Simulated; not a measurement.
## Molecular dynamics of Li₇C₄O₁₂

The input (input.yaml):

```yaml
accuracy: low
crystal:
  lattice:
    - [-2.2284, -3.859702, 0.0]
    - [6.6852, -3.859702, 0.0]
    - [0.0, 0.0, 5.1254]
  atoms:
    - { symbol: Li, position: [-0.03410302, 0.3139609, -0.00319362] }
    - { symbol: Li, position: [-0.022934, 0.6513083, 0.5289035] }
    - { symbol: Li, position: [-0.01215922, 0.66314862, -0.04448456] }
    - { symbol: Li, position: [0.0429961, 0.34492867, 0.51036247] }
    - { symbol: C, position: [0.48698394, 0.53712262, 0.24381325] }
    - { symbol: C, position: [0.49225434, 0.47389914, 0.70519506] }
    - { symbol: O, position: [0.35060404, 0.67439209, 0.16166792] }
    - { symbol: O, position: [0.20738949, 0.47770157, 0.74475526] }
    - { symbol: O, position: [0.3553911, 0.40007159, 0.279584] }
    - { symbol: O, position: [0.140375, 0.84509044, 0.75521433] }
    - { symbol: O, position: [0.79041436, 0.50678058, 0.2458568] }
    - { symbol: O, position: [0.19609279, 0.13881128, 0.78976876] }
    - { symbol: Li, position: [0.52713788, 0.84594124, -0.0116332] }
    - { symbol: Li, position: [0.44142629, 0.15644492, 0.49677301] }
    - { symbol: Li, position: [0.58176733, 0.19127101, -0.02698019] }
    - { symbol: C, position: [-0.03450492, 0.00591083, 0.26304043] }
    - { symbol: C, position: [0.04979313, 0.00078903, 0.78826594] }
    - { symbol: O, position: [0.81892928, 0.12794144, 0.32493052] }
    - { symbol: O, position: [0.77295984, 0.00317378, 0.83623452] }
    - { symbol: O, position: [0.82623639, 0.85745218, 0.25261304] }
    - { symbol: O, position: [0.67012969, 0.33624394, 0.71246527] }
    - { symbol: O, position: [0.25883991, -0.00670224, 0.24547937] }
    - { symbol: O, position: [0.60627963, 0.62559296, 0.67299236] }
basis:
  ecutwfc: 420.0
kpoints:
  mp_grid: { grid: [2, 2, 2] }
hamiltonian:
  xc: pbe
scf:
  occupations: { method: fermi_dirac, width: 0.05 }
  lower_state_search: "off"
  max_iter: 52
md:
  timestep: 1
  n_steps: 200
  ensemble: nvt_langevin
  temperature: 1950.0
  initial_velocities: maxwell_boltzmann
  seed: 825968
  friction: 1.0
```

Run as:

```bash
$ dft run input.yaml --threads 1 --pin off --max-ram 3072MiB --backend cpu --events-out ev --progress --plain --runs-dir out
```

It goes on from the last frame of an earlier run, with new velocities.

Output, in part (step lines):

```
md step     0: t =     0.00 fs  T =  1865.2 K  F+E_penalty+E_count = -9250.48917114 eV  E_kin = 5.545254 eV  (17 SCF iters)
md step     1: t =     1.00 fs  T =  1600.8 K  F+E_penalty+E_count = -9250.49252715 eV  E_kin = 4.759220 eV  (12 SCF iters)
md step     2: t =     2.00 fs  T =  1599.9 K  F+E_penalty+E_count = -9250.52297447 eV  E_kin = 4.756509 eV  (13 SCF iters)
md step     3: t =     3.00 fs  T =  2028.3 K  F+E_penalty+E_count = -9250.45952993 eV  E_kin = 6.030190 eV  (14 SCF iters)
md step     4: t =     4.00 fs  T =  2390.5 K  F+E_penalty+E_count = -9250.45156656 eV  E_kin = 7.106789 eV  (15 SCF iters)
md step     5: t =     5.00 fs  T =  2429.4 K  F+E_penalty+E_count = -9250.42271297 eV  E_kin = 7.222534 eV  (14 SCF iters)
md step     6: t =     6.00 fs  T =  1979.6 K  F+E_penalty+E_count = -9250.30022683 eV  E_kin = 5.885191 eV  (14 SCF iters)
md step     7: t =     7.00 fs  T =  1916.1 K  F+E_penalty+E_count = -9250.16365267 eV  E_kin = 5.696594 eV  (13 SCF iters)
[... lines left out ...]
md step   200: t =   200.00 fs  T =  1991.9 K  F+E_penalty+E_count = -9247.10776001 eV  E_kin = 5.922018 eV  (15 SCF iters)
```

The steps, from the saved trajectory:

| time (fs) | T (K) | potential energy less start (eV) |
| --- | --- | --- |
| 0.0 | 1865 | 0.000 |
| 6.0 | 1980 | 0.189 |
| 12.0 | 1367 | 0.434 |
| 18.0 | 1783 | 0.047 |
| 24.0 | 1513 | 0.257 |
| 30.0 | 1890 | -0.116 |
| 36.0 | 1994 | -0.058 |
| 42.0 | 2197 | -0.227 |
| 48.0 | 2528 | 0.226 |
| 54.0 | 1606 | 0.704 |
| 60.0 | 1604 | 1.383 |
| 66.0 | 1334 | 2.256 |
| 72.0 | 1708 | 1.929 |
| 78.0 | 1604 | 1.728 |
| 84.0 | 2544 | 1.662 |
| 90.0 | 1815 | 1.246 |
| 96.0 | 2032 | 1.328 |
| 102.0 | 2223 | 1.064 |
| 108.0 | 2005 | 1.646 |
| 114.0 | 1782 | 1.167 |
| 120.0 | 1643 | 1.011 |
| 126.0 | 1414 | 1.094 |
| 132.0 | 2068 | 0.745 |
| 138.0 | 1181 | 0.768 |
| 144.0 | 2343 | 1.388 |
| 150.0 | 1650 | 1.688 |
| 156.0 | 2133 | 0.860 |
| 162.0 | 2084 | 1.111 |
| 168.0 | 2285 | 1.263 |
| 174.0 | 2698 | 0.865 |
| 180.0 | 1859 | 2.050 |
| 186.0 | 1932 | 2.462 |
| 192.0 | 1647 | 2.361 |
| 198.0 | 1420 | 2.866 |

The run went to its last step. A run of 0.2 ps of so small a system gives no equilibrium averages. The friction is so strong that the motion is overdamped, so the time scale means little. Limits of this set-up: coarse k mesh, odd electron count without spin, low accuracy level.

Mean squared displacements from the first frame to the last, about the centre of mass: Li 0.14 Å², C 0.05 Å², O 0.07 Å².

Last frame:

```xyz
23
Lattice="-2.2284 -3.8597 0.0000 6.6852 -3.8597 0.0000 0.0000 0.0000 5.1254" Properties=species:S:1:pos:R:3
Li 2.205 -1.062 0.378
Li 4.205 -2.796 2.801
Li 4.272 -2.500 -0.092
Li 1.894 -1.251 2.508
C 2.620 -3.879 1.139
C 2.186 -3.708 3.632
O 3.993 -3.630 1.007
O 2.636 -2.425 3.904
O 1.986 -2.764 1.222
O 5.319 -3.709 3.849
O 1.973 -4.941 1.396
O 0.347 -1.389 3.682
Li 4.708 -5.212 -0.355
Li 0.112 -2.187 2.254
Li 0.151 -2.787 -0.372
C -0.099 0.096 1.554
C -0.207 -0.154 3.892
O -0.857 -3.849 1.580
O -1.617 -3.106 4.346
O 3.928 -6.511 1.336
O 0.981 -4.000 3.552
O -0.401 -1.134 1.254
O 2.916 -4.670 3.393
```

Time of the run: 29 min on 1 thread of Arm Neoverse V1, with other jobs on the host, peak memory 0.49 GiB.
